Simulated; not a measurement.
# NaCl: a sweep of the k mesh

How much do the results for NaCl depend on the k mesh?

Program: an electronic-structure code. Level of theory: DFT PBE, with the methods named in each step. These are calculated values, not measurements.

### 1 The system as given

The structure is cubic, space group Pm-3m (No. 221). The conventional cell has a = 2.860 Å, b = 2.860 Å, c = 2.860 Å, α = 90.00°, β = 90.00°, γ = 90.00°. Na (site symmetry m-3m) is surrounded by 8 Cl at 2.48 Å. Around Cl (site symmetry m-3m) lie 8 Na at 2.48 Å.

As a file:

```
Na Cl
1.0
     2.86000    0.00000    0.00000
     0.00000    2.86000    0.00000
     0.00000    0.00000    2.86000
Na Cl
1 1
Cartesian
  0.0000 0.0000 0.0000
  1.4300 1.4300 1.4300
```

The cell comes from a crystallographic database entry that wasn't checked; take it as a given geometry, which may be far from equilibrium.

Atoms are numbered in the order of the input: Na1, Cl2.

### 2 With k mesh [3, 3, 3]

input.yaml reads:

```yaml
crystal:
  lattice:
    - [2.86, 0.0, 0.0]
    - [0.0, 2.86, 0.0]
    - [0.0, 0.0, 2.86]
  atoms:
    - { symbol: Na, position: [0.0, 0.0, 0.0] }
    - { symbol: Cl, position: [0.5, 0.5, 0.5] }
kpoints:
  mp_grid: { grid: [3, 3, 3] }
scf:
  occupations: { method: fermi_dirac, width: 0.03 }
hamiltonian:
  xc: pbe
  pseudopotentials: { kind: all_electron, lapw: { basis_error: 0.0005 } }
output:
  forces: true
  stress: true
  eigenvalues: true
```

Launch:

```bash
dft run input.yaml --threads 1 --pin off --max-ram 2048MiB --backend cpu --events-out ev --progress --plain --runs-dir out
```

Log, shortened:

```text
LAPW: plane waves up to 7.879 Å⁻¹, error target 5.0e-4 eV per atom; small_component_spin mean_spin; Na in spheres of 1.258 Å, 9 of its electrons in bands, Dirac shells []; Cl in spheres of 1.218 Å, 15 of its electrons in bands, Dirac shells []
[...]
Pseudopotentials: kind: all_electron
Pseudopotential: Na, LAPW, valence charge 9, Koelling and Harmon's equation, gaussian nucleus
Pseudopotential: Cl, LAPW, valence charge 15, Koelling and Harmon's equation, gaussian nucleus
Functional definition: PBE
[...]
Crystal: 2 atoms, lattice volume = 23.394 Å³
Basis set: ecut = 236.50562563149492 eV, 179 PW (Γ), exchange–correlation at level 2
Bands: 16, of which v1, the nominal top of the filled ones, is band 12 counted from 1 (11 counted from 0)
Symmetry: 48 space group operations
Space group: Pm-3m (ITA 221), of the structure as read, at distance tolerance 2.9e-5 Å
k-points: 4 of 27
[...]
SCF iter   1: F=—  HF=-16979.290540 eV  |F-HF|=—  |Δ(HF+E_count)|=         —  Δρ=3.92e-2  dr2=5.16e-1  ethr=2.15e-3  ⟨swp⟩=2.0  Hψ=435  notcnv=0
[...]
the basis was enlarged: its passes take 2.0 MiB over the memory plan, 1 of 1 planned eigensolver slots
[...]
SCF iter   6: F=-16978.953198 eV  HF=-16978.953198 eV  |F-HF|=1.27e-7  |Δ(HF+E_count)|=   1.37e-6  Δρ=1.77e-5  dr2=3.69e-8  ethr=7.01e-9  ⟨swp⟩=3.0  Hψ=197  notcnv=0
[...]
SCF converged after 6 iterations
Free energy (F): -16978.953198 eV
[...]
E sigma→0 (E₀):  -16978.953198 eV
Fermi energy:    13.862476 eV
[...]
--- Forces (eV/Å), atoms counted from 1 ---
  atom   1  Na    -0.00000000    -0.00000000     0.00000000
  atom   2  Cl     0.00000000    -0.00000000     0.00000000
[...]
--- Stress (GPa, compression-positive) ---
       68.538221      -0.000000       0.000000
       -0.000000      68.538221       0.000000
        0.000000       0.000000      68.538221
  P = ⅓ Tr σ = 68.5382 GPa (685.382 kbar)
--- Band table (eV) ---
  k-point 0: bands = ["-234.0935", "-172.9699", "-172.9699", "-172.9699", "-40.2478", "-12.0953", "-12.0953", "-12.0953", "-6.1914", "9.5012", "9.5012", "9.5012", "17.3128", "17.3128", "18.1623", "27.8022"]
[...]
```

Run time: 1.9 s. Hardware: 1 thread of Intel Xeon Platinum 8488C (Sapphire Rapids), shared host; peak memory 0.25 GiB.

Read from it: pressure 68.54 GPa; gap on the k mesh 6.95 eV (an odd mesh misses the zone boundary).

### 3 With k mesh [3, 3, 3], PAW files

Changes to input.yaml since step 2:

```diff
@@ -14,3 +14,3 @@
   xc: pbe
-  pseudopotentials: { kind: all_electron, lapw: { basis_error: 0.0005 } }
+  pseudopotentials: { kind: paw }
 output:
@@ -19 +19,2 @@
   eigenvalues: true
+  efg: { contact_densities: true }
```

Launch:

```bash
dft run input.yaml --threads 1 --pin off --max-ram 2048MiB --backend cpu --events-out ev --progress --plain --runs-dir out
```

Log, shortened:

```text
[...]
Pseudopotentials: kind: paw
Pseudopotential: Na, paw, valence charge 9, recommended cutoff 420 eV (normal)
Pseudopotential: Cl, paw, valence charge 7, recommended cutoff 420 eV (normal)
Functional definition: PBE
[...]
Crystal: 2 atoms, lattice volume = 23.394 Å³
Basis set: ecut = 420 eV, 461 PW (Γ), exchange–correlation on 40×40×40 points (8 copies of the dense FFT grid, shifted against one another)
Bands: 12, of which v1, the nominal top of the filled ones, is band 8 counted from 1 (7 counted from 0)
Symmetry: 48 space group operations
Space group: Pm-3m (ITA 221), of the structure as read, at distance tolerance 2.9e-5 Å
k-points: 4 of 27
[...]
SCF iter   1: F=—  HF=-2566.763714 eV  |F-HF|=—  |Δ(HF+E_count)|=         —  Δρ=4.62e-3  dr2=4.92e-3  ethr=1.77e-3  ⟨swp⟩=6.0  Hψ=286  notcnv=0
[...]
E sigma→0 (E₀):  -2566.761680 eV
Fermi energy:    13.492217 eV
[...]
--- Forces (eV/Å), atoms counted from 1 ---
  atom   1  Na    -0.00000000     0.00000000     0.00000000
  atom   2  Cl     0.00000000    -0.00000000    -0.00000000
[...]
--- Stress (GPa, compression-positive) ---
       68.520730       0.000000       0.000000
       -0.000000      68.520730       0.000000
        0.000000       0.000000      68.520730
  P = ⅓ Tr σ = 68.5207 GPa (685.207 kbar)
--- PAW observables at the nuclei: V_zz in 10²¹ V/m², potentials from the cell's mean, atoms counted from 1 ---
  atom   1  Na V_zz =    -0.000000   η = 0.0000   by run symmetry: forbidden
            electrostatic potential = -983.144557 V   contact ρ = 5905.653029 e/Å³
  atom   2  Cl V_zz =    -0.000000   η = 0.0000   by run symmetry: forbidden
            electrostatic potential = -1781.202290 V   contact ρ = 24090.323205 e/Å³
--- Band table (eV) ---
  k-point 0: bands = ["-40.5978", "-12.4426", "-12.4426", "-12.4426", "-6.5579", "9.1316", "9.1316", "9.1316", "16.9413", "16.9413", "17.7982", "27.4261"]
[...]
```

It took 1.2 s on 1 thread of Intel Xeon Platinum 8488C (Sapphire Rapids), shared host; peak memory 0.32 GiB.

Result: pressure 68.52 GPa; gap on the k mesh 6.95 eV (an odd mesh misses the zone boundary).

### 4 With k mesh [4, 4, 4]

Changes to input.yaml since step 3:

```diff
@@ -9,3 +9,3 @@
 kpoints:
-  mp_grid: { grid: [3, 3, 3] }
+  mp_grid: { grid: [4, 4, 4] }
 scf:
@@ -14,3 +14,3 @@
   xc: pbe
-  pseudopotentials: { kind: paw }
+  pseudopotentials: { kind: all_electron, lapw: { basis_error: 0.0005 } }
 output:
@@ -19,2 +19 @@
   eigenvalues: true
-  efg: { contact_densities: true }
```

Launch:

```bash
dft run input.yaml --threads 1 --pin off --max-ram 2048MiB --backend cpu --events-out ev --progress --plain --runs-dir out
```

Log, shortened:

```text
LAPW: plane waves up to 7.879 Å⁻¹, error target 5.0e-4 eV per atom; small_component_spin mean_spin; Na in spheres of 1.258 Å, 9 of its electrons in bands, Dirac shells []; Cl in spheres of 1.218 Å, 15 of its electrons in bands, Dirac shells []
[...]
Pseudopotentials: kind: all_electron
Pseudopotential: Na, LAPW, valence charge 9, Koelling and Harmon's equation, gaussian nucleus
Pseudopotential: Cl, LAPW, valence charge 15, Koelling and Harmon's equation, gaussian nucleus
Functional definition: PBE
[...]
Crystal: 2 atoms, lattice volume = 23.394 Å³
Basis set: ecut = 236.50562563149492 eV, 179 PW (Γ), exchange–correlation at level 2
Bands: 16, of which v1, the nominal top of the filled ones, is band 12 counted from 1 (11 counted from 0)
Symmetry: 48 space group operations
Space group: Pm-3m (ITA 221), of the structure as read, at distance tolerance 2.9e-5 Å
k-points: 10 of 64
[...]
the basis was enlarged: its passes take 1.4 MiB over the memory plan, 1 of 1 planned eigensolver slots
[...]
SCF iter   6: F=-16979.120583 eV  HF=-16979.120583 eV  |F-HF|=1.25e-7  |Δ(HF+E_count)|=   7.67e-7  Δρ=1.76e-5  dr2=3.69e-8  ethr=6.26e-9  ⟨swp⟩=3.0  Hψ=492  notcnv=0
[...]
SCF converged after 6 iterations
Free energy (F): -16979.120583 eV
[...]
E sigma→0 (E₀):  -16979.120583 eV
Fermi energy:    12.892787 eV
[...]
--- Forces (eV/Å), atoms counted from 1 ---
  atom   1  Na    -0.00000000    -0.00000000    -0.00000000
  atom   2  Cl     0.00000000    -0.00000000    -0.00000000
[...]
--- Stress (GPa, compression-positive) ---
       66.053604      -0.000000       0.000000
       -0.000000      66.053604       0.000000
        0.000000       0.000000      66.053604
  P = ⅓ Tr σ = 66.0536 GPa (660.536 kbar)
--- Band table (eV; the first three rows and the last of 10) ---
  k-point 0: bands = ["-234.2226", "-173.1021", "-173.1021", "-173.1021", "-40.2259", "-12.0736", "-12.0736", "-12.0736", "-6.2371", "9.4562", "9.4562", "9.4562", "17.2890", "17.2890", "18.1381", "27.7708"]
[...]
```

It took 2.5 s on 1 thread of Intel Xeon Platinum 8488C (Sapphire Rapids), shared host; peak memory 0.27 GiB.

In short: pressure 66.05 GPa; gap on the k mesh 4.35 eV.

### 5 With k mesh [4, 4, 4], PAW files

Changes to input.yaml since step 4:

```diff
@@ -14,3 +14,3 @@
   xc: pbe
-  pseudopotentials: { kind: all_electron, lapw: { basis_error: 0.0005 } }
+  pseudopotentials: { kind: paw }
 output:
@@ -19 +19,2 @@
   eigenvalues: true
+  efg: { contact_densities: true }
```

Launch:

```bash
dft run input.yaml --threads 1 --pin off --max-ram 2048MiB --backend cpu --events-out ev --progress --plain --runs-dir out
```

Log, shortened:

```text
[...]
Pseudopotentials: kind: paw
Pseudopotential: Na, paw, valence charge 9, recommended cutoff 420 eV (normal)
Pseudopotential: Cl, paw, valence charge 7, recommended cutoff 420 eV (normal)
Functional definition: PBE
[...]
Crystal: 2 atoms, lattice volume = 23.394 Å³
Basis set: ecut = 420 eV, 461 PW (Γ), exchange–correlation on 40×40×40 points (8 copies of the dense FFT grid, shifted against one another)
Bands: 12, of which v1, the nominal top of the filled ones, is band 8 counted from 1 (7 counted from 0)
Symmetry: 48 space group operations
Space group: Pm-3m (ITA 221), of the structure as read, at distance tolerance 2.9e-5 Å
k-points: 10 of 64
[...]
SCF iter   1: F=—  HF=-2566.930409 eV  |F-HF|=—  |Δ(HF+E_count)|=         —  Δρ=2.30e-3  dr2=1.26e-3  ethr=1.77e-3  ⟨swp⟩=5.9  Hψ=715  notcnv=0
[...]
Fermi energy:    12.523348 eV
[...]
--- Forces (eV/Å), atoms counted from 1 ---
  atom   1  Na    -0.00000000     0.00000000     0.00000000
  atom   2  Cl     0.00000000     0.00000000    -0.00000000
[...]
--- Stress (GPa, compression-positive) ---
       66.033135       0.000000       0.000000
        0.000000      66.033135       0.000000
        0.000000       0.000000      66.033135
  P = ⅓ Tr σ = 66.0331 GPa (660.331 kbar)
--- PAW observables at the nuclei: V_zz in 10²¹ V/m², potentials from the cell's mean, atoms counted from 1 ---
  atom   1  Na V_zz =    +0.000000   η = 0.0000   by run symmetry: forbidden
            electrostatic potential = -983.169351 V   contact ρ = 5905.619032 e/Å³
  atom   2  Cl V_zz =    +0.000000   η = 0.0000   by run symmetry: forbidden
            electrostatic potential = -1781.039233 V   contact ρ = 24091.866963 e/Å³
--- Band table (eV; the first three rows and the last of 10) ---
  k-point 0: bands = ["-40.5760", "-12.4210", "-12.4210", "-12.4210", "-6.6040", "9.0865", "9.0865", "9.0865", "16.9176", "16.9176", "17.7737", "27.3949"]
[...]
```

Run time: 1.5 s. Hardware: 1 thread of Intel Xeon Platinum 8488C (Sapphire Rapids), shared host; peak memory 0.34 GiB.

This run gives: pressure 66.03 GPa; gap on the k mesh 4.35 eV.

### 6 With k mesh [7, 7, 7]

Changes to input.yaml since step 5:

```diff
@@ -9,3 +9,3 @@
 kpoints:
-  mp_grid: { grid: [4, 4, 4] }
+  mp_grid: { grid: [7, 7, 7] }
 scf:
@@ -14,3 +14,3 @@
   xc: pbe
-  pseudopotentials: { kind: paw }
+  pseudopotentials: { kind: all_electron, lapw: { basis_error: 0.0005 } }
 output:
@@ -19,2 +19 @@
   eigenvalues: true
-  efg: { contact_densities: true }
```

Launch:

```bash
dft run input.yaml --threads 1 --pin off --max-ram 2048MiB --backend cpu --events-out ev --progress --plain --runs-dir out
```

Log, shortened:

```text
LAPW: plane waves up to 7.879 Å⁻¹, error target 5.0e-4 eV per atom; small_component_spin mean_spin; Na in spheres of 1.258 Å, 9 of its electrons in bands, Dirac shells []; Cl in spheres of 1.218 Å, 15 of its electrons in bands, Dirac shells []
[...]
Pseudopotentials: kind: all_electron
Pseudopotential: Na, LAPW, valence charge 9, Koelling and Harmon's equation, gaussian nucleus
Pseudopotential: Cl, LAPW, valence charge 15, Koelling and Harmon's equation, gaussian nucleus
Functional definition: PBE
[...]
Crystal: 2 atoms, lattice volume = 23.394 Å³
Basis set: ecut = 236.50562563149492 eV, 179 PW (Γ), exchange–correlation at level 2
Bands: 16, of which v1, the nominal top of the filled ones, is band 12 counted from 1 (11 counted from 0)
Symmetry: 48 space group operations
Space group: Pm-3m (ITA 221), of the structure as read, at distance tolerance 2.9e-5 Å
k-points: 20 of 343
[...]
the basis was enlarged: its passes take 1.4 MiB over the memory plan, 1 of 1 planned eigensolver slots
[...]
SCF iter   6: F=-16979.175335 eV  HF=-16979.175335 eV  |F-HF|=1.22e-7  |Δ(HF+E_count)|=   3.47e-7  Δρ=1.75e-5  dr2=3.64e-8  ethr=5.94e-9  ⟨swp⟩=3.0  Hψ=984  notcnv=0
[...]
SCF converged after 6 iterations
Free energy (F): -16979.175335 eV
[...]
E sigma→0 (E₀):  -16979.175335 eV
Fermi energy:    13.072063 eV
[...]
--- Forces (eV/Å), atoms counted from 1 ---
  atom   1  Na    -0.00000000    -0.00000000    -0.00000000
  atom   2  Cl     0.00000000    -0.00000000    -0.00000000
[...]
--- Stress (GPa, compression-positive) ---
       64.947218      -0.000000       0.000000
       -0.000000      64.947218       0.000000
        0.000000       0.000000      64.947218
  P = ⅓ Tr σ = 64.9472 GPa (649.472 kbar)
--- Band table (eV; the first three rows and the last of 20) ---
  k-point 0: bands = ["-234.2901", "-173.1711", "-173.1711", "-173.1711", "-40.2108", "-12.0588", "-12.0588", "-12.0588", "-6.2620", "9.4316", "9.4316", "9.4316", "17.2762", "17.2762", "18.1247", "27.7534"]
[...]
```

Wall time 3.3 s (1 thread of Intel Xeon Platinum 8488C (Sapphire Rapids), shared host); peak memory 0.28 GiB.

Read from it: pressure 64.95 GPa; gap on the k mesh 4.94 eV (an odd mesh misses the zone boundary).

### 7 With k mesh [7, 7, 7], PAW files

Changes to input.yaml since step 6:

```diff
@@ -14,3 +14,3 @@
   xc: pbe
-  pseudopotentials: { kind: all_electron, lapw: { basis_error: 0.0005 } }
+  pseudopotentials: { kind: paw }
 output:
@@ -19 +19,2 @@
   eigenvalues: true
+  efg: { contact_densities: true }
```

Launch:

```bash
dft run input.yaml --threads 1 --pin off --max-ram 2048MiB --backend cpu --events-out ev --progress --plain --runs-dir out
```

Log:

```text
Engine: dft
Pseudopotentials: kind: paw
Pseudopotential: Na, paw, valence charge 9, recommended cutoff 420 eV (normal)
Pseudopotential: Cl, paw, valence charge 7, recommended cutoff 420 eV (normal)
Functional definition: PBE
  parameter kappa = 0.804
  parameter beta = 0.06672455060314922
  exchange = pbe_x(kappa = kappa, mu = beta*pi^2/3)
  correlation = pbe_c(beta = beta)
Crystal: 2 atoms, lattice volume = 23.394 Å³
Basis set: ecut = 420 eV, 461 PW (Γ), exchange–correlation on 40×40×40 points (8 copies of the dense FFT grid, shifted against one another)
Bands: 12, of which v1, the nominal top of the filled ones, is band 8 counted from 1 (7 counted from 0)
Symmetry: 48 space group operations
Space group: Pm-3m (ITA 221), of the structure as read, at distance tolerance 2.9e-5 Å
k-points: 20 of 343
Non-local potential: Na, projectors of the file, l = 0: 3, l = 1: 2, l = 2: 1
Non-local potential: Cl, projectors of the file, l = 0: 2, l = 1: 2, l = 2: 2
PAW form: soft (Blöchl's): semilocal exchange-correlation on the pseudo side does not see the compensation charge
PAW one-centre angular grid: Na, 110 points (default); XC on 64 Gauss nodes
PAW one-centre angular grid: Cl, 110 points (default); XC on 64 Gauss nodes
Initial density: superposition of atomic densities (neutral atoms: chi_scale 0, normalization atom), corrected by the library's trained network
Initial wavefunctions: pseudopotential atomic-orbital guess
Functional: x = pbe(κ = 0.804, μ = 0.2195149727645171), c = pbe(β = 0.06672455060314922)
SCF iter   1: F=—  HF=-2566.985092 eV  |F-HF|=—  |Δ(HF+E_count)|=         —  Δρ=1.09e-3  dr2=2.21e-4  ethr=1.77e-3  ⟨swp⟩=6.3  Hψ=1526  notcnv=0
preconditioner: auto → none  [insulator: Δε(μ)=4.942 eV  Ē_g=23.592 eV  σ=0.030 eV  W_gap=1.00  n_scr=6 (ndim 8)  ℏωp=28.7 eV  f_vac=0.000  D(μ)=0.00/eV (n_scr^D=0)  ε∞_Penn≈2.5]
SCF iter   2: F=—  HF=-2566.984120 eV  |F-HF|=—  |Δ(HF+E_count)|=   9.72e-4  Δρ=1.00e-3  dr2=1.81e-4  ethr=1.38e-6  ⟨swp⟩=2.2  Hψ=568  notcnv=0
SCF iter   3: F=—  HF=-2566.984016 eV  |F-HF|=—  |Δ(HF+E_count)|=   1.04e-4  Δρ=5.61e-4  dr2=5.21e-5  ethr=1.13e-6  ⟨swp⟩=2.0  Hψ=369  notcnv=0
SCF iter   4: F=—  HF=-2566.983905 eV  |F-HF|=—  |Δ(HF+E_count)|=   1.11e-4  Δρ=1.55e-4  dr2=2.89e-6  ethr=3.26e-7  ⟨swp⟩=2.0  Hψ=383  notcnv=0
SCF iter   5: F=—  HF=-2566.983908 eV  |F-HF|=—  |Δ(HF+E_count)|=   2.89e-6  Δρ=1.61e-4  dr2=4.86e-6  ethr=1.80e-8  ⟨swp⟩=2.0  Hψ=400  notcnv=0
SCF iter   6: F=—  HF=-2566.983906 eV  |F-HF|=—  |Δ(HF+E_count)|=   1.89e-6  Δρ=6.73e-5  dr2=9.14e-7  ethr=1.80e-8  ⟨swp⟩=2.4  Hψ=395  notcnv=0
SCF iter   7: F=—  HF=-2566.983906 eV  |F-HF|=—  |Δ(HF+E_count)|=   3.23e-7  Δρ=3.06e-5  dr2=1.76e-7  ethr=5.71e-9  ⟨swp⟩=2.0  Hψ=354  notcnv=0
SCF iter   8: F=-2566.983906 eV  HF=-2566.983906 eV  |F-HF|=3.87e-11  |Δ(HF+E_count)|=   8.01e-8  Δρ=6.21e-7  dr2=3.75e-11  ethr=6.25e-10  ⟨swp⟩=4.0  Hψ=719  notcnv=0
SCF 1 converged in 8 iterations: F = -2566.983906 eV  dr2 = 3.75e-11
SCF converged after 8 iterations
Free energy (F): -2566.983906 eV
Harris-Foulkes:  -2566.983906 eV  (|F-HF|=3.87e-11)
Internal energy: -2566.983906 eV  (E = F + TS)
E sigma→0 (E₀):  -2566.983906 eV
Fermi energy:    12.702610 eV
--- Per-component energies (eV) ---
  E_band       = -124.051859
  E_kinetic    = 295.794935
  E_local      = -1152.644058  (includes V_loc(G=0)·N_el)
  E_nonlocal   = 145.689632
  E_hartree    = 401.505820
  E_xc         = -151.797058
  E_vxc        = -179.819501  (∫ρ·V_xc dr)
  E_paw        = -922.615973  (= ΣΔE_a)
  E_vpaw       = -36.084779  (= ΣTr[D̂ρ^β])
  E_aug_tail   = 0.000091  (compensation charges beyond the density's cutoff)
  E_ewald      = -1182.917293
  E_smearing   = -0.000000  (= −TS)
  E_closure    = 0.000000  (closes the sum)
  Σ components = -2566.983906   (vs F -2566.983906, Δ=0.00e0)
--- Forces (eV/Å), atoms counted from 1 ---
  atom   1  Na    -0.00000000     0.00000000     0.00000000
  atom   2  Cl     0.00000000     0.00000000    -0.00000000
  max |Σ_I F_I| component: 6.41e-31 eV/Å
--- Stress (GPa, compression-positive) ---
       64.927232      -0.000000       0.000000
       -0.000000      64.927232       0.000000
        0.000000       0.000000      64.927232
  P = ⅓ Tr σ = 64.9272 GPa (649.272 kbar)
--- PAW observables at the nuclei: V_zz in 10²¹ V/m², potentials from the cell's mean, atoms counted from 1 ---
  atom   1  Na V_zz =    +0.000000   η = 0.0000   by run symmetry: forbidden
            electrostatic potential = -983.187749 V   contact ρ = 5905.649560 e/Å³
  atom   2  Cl V_zz =    +0.000000   η = 0.0000   by run symmetry: forbidden
            electrostatic potential = -1780.953158 V   contact ρ = 24092.545004 e/Å³
--- Band table (eV; the first three rows and the last of 20) ---
  k-point 0: bands = ["-40.5607", "-12.4059", "-12.4059", "-12.4059", "-6.6289", "9.0619", "9.0619", "9.0619", "16.9049", "16.9049", "17.7603", "27.3777"]
  k-point 1: bands = ["-40.5561", "-12.4933", "-12.3991", "-12.3991", "-6.3670", "7.6128", "9.1449", "9.1449", "17.2170", "17.6702", "19.2422", "26.0671"]
  k-point 2: bands = ["-40.5457", "-12.6780", "-12.3837", "-12.3837", "-5.7192", "5.2554", "9.3421", "9.3421", "18.0938", "18.5502", "22.5808", "24.1054"]
  k-point 19: bands = ["-40.4957", "-12.5875", "-12.5796", "-12.5796", "-3.2656", "5.6479", "5.6479", "5.7279", "16.7352", "16.8937", "16.8937", "28.2088"]
```

Run time: 1.8 s. Hardware: 1 thread of Intel Xeon Platinum 8488C (Sapphire Rapids), shared host; peak memory 0.35 GiB.

Read from it: pressure 64.93 GPa; gap on the k mesh 4.94 eV (an odd mesh misses the zone boundary).

### 8 With k mesh [13, 13, 13]

Changes to input.yaml since step 7:

```diff
@@ -9,3 +9,3 @@
 kpoints:
-  mp_grid: { grid: [7, 7, 7] }
+  mp_grid: { grid: [13, 13, 13] }
 scf:
@@ -14,3 +14,3 @@
   xc: pbe
-  pseudopotentials: { kind: paw }
+  pseudopotentials: { kind: all_electron, lapw: { basis_error: 0.0005 } }
 output:
@@ -19,2 +19 @@
   eigenvalues: true
-  efg: { contact_densities: true }
```

Launch:

```bash
dft run input.yaml --threads 1 --pin off --max-ram 2048MiB --backend cpu --events-out ev --progress --plain --runs-dir out
```

Log, shortened:

```text
LAPW: plane waves up to 7.879 Å⁻¹, error target 5.0e-4 eV per atom; small_component_spin mean_spin; Na in spheres of 1.258 Å, 9 of its electrons in bands, Dirac shells []; Cl in spheres of 1.218 Å, 15 of its electrons in bands, Dirac shells []
[...]
Pseudopotentials: kind: all_electron
Pseudopotential: Na, LAPW, valence charge 9, Koelling and Harmon's equation, gaussian nucleus
Pseudopotential: Cl, LAPW, valence charge 15, Koelling and Harmon's equation, gaussian nucleus
Functional definition: PBE
[...]
Crystal: 2 atoms, lattice volume = 23.394 Å³
Basis set: ecut = 236.50562563149492 eV, 179 PW (Γ), exchange–correlation at level 2
Bands: 16, of which v1, the nominal top of the filled ones, is band 12 counted from 1 (11 counted from 0)
Symmetry: 48 space group operations
Space group: Pm-3m (ITA 221), of the structure as read, at distance tolerance 2.9e-5 Å
k-points: 84 of 2197
[...]
the basis was enlarged: its passes take 1.4 MiB over the memory plan, 1 of 1 planned eigensolver slots
[...]
SCF iter   6: F=-16979.176444 eV  HF=-16979.176444 eV  |F-HF|=1.22e-7  |Δ(HF+E_count)|=   4.12e-7  Δρ=1.75e-5  dr2=3.65e-8  ethr=5.93e-9  ⟨swp⟩=3.0  Hψ=4136  notcnv=0
[...]
SCF converged after 6 iterations
Free energy (F): -16979.176444 eV
[...]
E sigma→0 (E₀):  -16979.176444 eV
Fermi energy:    12.932595 eV
[...]
--- Forces (eV/Å), atoms counted from 1 ---
  atom   1  Na    -0.00000000    -0.00000000    -0.00000000
  atom   2  Cl     0.00000000     0.00000000     0.00000000
[...]
--- Stress (GPa, compression-positive) ---
       64.909805       0.000000       0.000000
        0.000000      64.909805       0.000000
        0.000000       0.000000      64.909805
  P = ⅓ Tr σ = 64.9098 GPa (649.098 kbar)
--- Band table (eV; the first three rows and the last of 84) ---
  k-point 0: bands = ["-234.2926", "-173.1736", "-173.1736", "-173.1736", "-40.2102", "-12.0582", "-12.0582", "-12.0582", "-6.2630", "9.4307", "9.4307", "9.4307", "17.2757", "17.2757", "18.1242", "27.7527"]
[...]
```

It took 12 s on 1 thread of Intel Xeon Platinum 8488C (Sapphire Rapids), shared host; peak memory 0.35 GiB.

This run gives: pressure 64.91 GPa; gap on the k mesh 4.54 eV (an odd mesh misses the zone boundary).

(Continued in part 2 of 2.)
